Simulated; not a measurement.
**Molecular dynamics of NbTe2**

Input file:

```yaml
accuracy: low
crystal:
  lattice:
    - [-3.897891, -6.751346, 0.0]
    - [5.846837, -3.375673, 0.0]
    - [0.0, 0.0, 7.489164]
  atoms:
    - { symbol: Nb, position: [0.80643591, 0.55294707, 0.02289979] }
    - { symbol: Te, position: [0.51265968, 0.70255849, 0.76613957] }
    - { symbol: Te, position: [0.52270012, 0.33079678, 0.21087174] }
    - { symbol: Nb, position: [0.40144562, -0.00738284, -0.01361538] }
    - { symbol: Te, position: [0.29517092, 0.16207235, 0.68740033] }
    - { symbol: Te, position: [0.24393785, 0.91168913, 0.28196829] }
    - { symbol: Nb, position: [0.23835329, 0.59429396, 0.05397697] }
    - { symbol: Te, position: [0.03369223, 0.70892773, 0.75071842] }
    - { symbol: Te, position: [0.046404, 0.29119594, 0.26732473] }
    - { symbol: Nb, position: [-0.06132795, -0.0297825, 0.06705152] }
    - { symbol: Te, position: [0.75154343, 0.15186141, 0.76544614] }
    - { symbol: Te, position: [0.73643588, 0.85833908, 0.33037067] }
basis:
  ecutwfc: 420.0
kpoints:
  mp_grid: { grid: [2, 2, 2] }
hamiltonian:
  xc: pbe
  dispersion: d3bj
scf:
  occupations: { method: fermi_dirac, width: 0.24 }
  lower_state_search: "off"
md:
  timestep: 4.5
  n_steps: 130
  ensemble: npt_langevin
  temperature: 1960.0
  initial_velocities: maxwell_boltzmann
  seed: 68537
  friction: 0.02
  pressure: 1.0
  fix_cell: [shape]
```

Launched with:

```bash
$ dft run input.yaml --threads 2 --pin off --max-ram 5120MiB --backend cpu --events-out ev --progress --plain --runs-dir out
```

It goes on from the last frame of an earlier run, with new velocities.

Output, in part (step lines):

```
md step     0: t =     0.00 fs  T =  1796.7 K  F+E_penalty+E_count = -74054.75499612 eV  E_kin = 2.786846 eV  conserved = -74050.51741261 eV  P_inst = -5.4574 GPa  V = 394.1699 Å³  selection 1  (8 SCF iters)
[... lines left out ...]
```

The steps, from the saved trajectory:

| time (fs) | T (K) | potential energy less start (eV) | conserved less start (meV/atom) | P (GPa) | volume (Å³) |
| --- | --- | --- | --- | --- | --- |
| 0.0 | 1797 | 0.000 | 0.00 | -5.5 | 394.2 |
| 18.0 | 2217 | 0.163 | -0.20 | -4.4 | 392.7 |
| 36.0 | 2240 | -0.061 | 0.04 | -3.6 | 389.6 |
| 54.0 | 1857 | -0.580 | -0.15 | -3.8 | 385.3 |
| 72.0 | 2177 | -0.974 | -0.21 | -3.5 | 378.6 |
| 90.0 | 2213 | -1.423 | -0.65 | -3.2 | 371.0 |
| 108.0 | 1892 | -1.091 | 0.03 | -2.6 | 363.3 |
| 126.0 | 1727 | -0.669 | -0.02 | -1.8 | 357.7 |
| 144.0 | 1313 | -0.296 | -0.07 | -1.0 | 353.2 |
| 162.0 | 1703 | -0.461 | -0.19 | -1.2 | 350.0 |
| 180.0 | 2704 | -1.054 | -0.35 | -0.9 | 345.4 |
| 198.0 | 2378 | -1.762 | -0.37 | -0.8 | 342.3 |
| 216.0 | 2480 | -2.041 | -0.45 | 0.5 | 339.9 |
| 234.0 | 2402 | -2.099 | -0.04 | 1.3 | 340.2 |
| 252.0 | 1794 | -2.143 | -0.28 | 1.5 | 339.8 |
| 270.0 | 2135 | -1.717 | -0.41 | 2.4 | 339.2 |
| 288.0 | 1401 | -1.604 | 0.00 | 1.2 | 341.0 |
| 306.0 | 1486 | -1.287 | 0.01 | 0.9 | 342.8 |
| 324.0 | 1924 | -1.128 | -0.06 | 0.6 | 345.0 |
| 342.0 | 1639 | -1.426 | -0.02 | -1.2 | 346.1 |
| 360.0 | 2253 | -1.822 | -0.41 | -2.1 | 346.3 |
| 378.0 | 1685 | -1.980 | -0.21 | -3.2 | 346.9 |
| 396.0 | 1584 | -1.839 | -0.06 | -2.7 | 346.9 |
| 414.0 | 1817 | -1.505 | -0.34 | -1.3 | 343.5 |
| 432.0 | 1683 | -0.813 | -0.28 | 0.7 | 338.9 |
| 450.0 | 1979 | -0.763 | -0.36 | 0.0 | 338.0 |
| 468.0 | 2453 | -1.310 | -0.29 | -0.9 | 339.5 |
| 486.0 | 2275 | -1.226 | -0.29 | -0.6 | 340.0 |
| 504.0 | 2312 | -1.177 | -0.18 | -0.6 | 340.0 |
| 522.0 | 2497 | -1.592 | -0.40 | -1.5 | 340.6 |
| 540.0 | 2466 | -1.386 | -0.61 | -0.3 | 340.2 |
| 558.0 | 2056 | -1.488 | 0.06 | 0.3 | 337.4 |
| 576.0 | 2395 | -2.768 | -1.00 | -1.9 | 334.5 |

The run went to its last step. The conserved energy stayed within 1.6 meV per atom of its start (net change -0.5 meV per atom), so the integration is sound. A run of 0.58 ps of so small a system gives no equilibrium averages. Limits of this set-up: coarse k mesh, low accuracy level. The cell's volume went from 394 to 333 Å³.

Mean squared displacements from the first frame to the last, about the centre of mass, the cell's change included: Nb 0.83 Å², Te 0.24 Å².

Last frame:

```xyz
12
Lattice="-3.6865 -6.3853 0.0000 5.5298 -3.1926 0.0000 0.0000 0.0000 7.0831" Properties=species:S:1:pos:R:3
Nb 0.364 -6.815 0.698
Te 2.002 -5.302 5.181
Te 0.056 -4.205 1.949
Nb -1.644 -2.761 0.105
Te 0.158 -2.492 5.155
Te 4.211 -4.207 2.269
Nb 2.093 -2.754 0.529
Te 4.203 -2.430 5.683
Te 2.193 -0.832 2.788
Nb 0.553 -0.642 0.377
Te -1.563 -5.484 5.784
Te 2.184 -7.481 2.332
```

The run took 15 min on 2 threads of Intel(R) Xeon(R) Platinum 8488C (Sapphire Rapids), with other jobs on the host, peak memory 1.2 GiB.
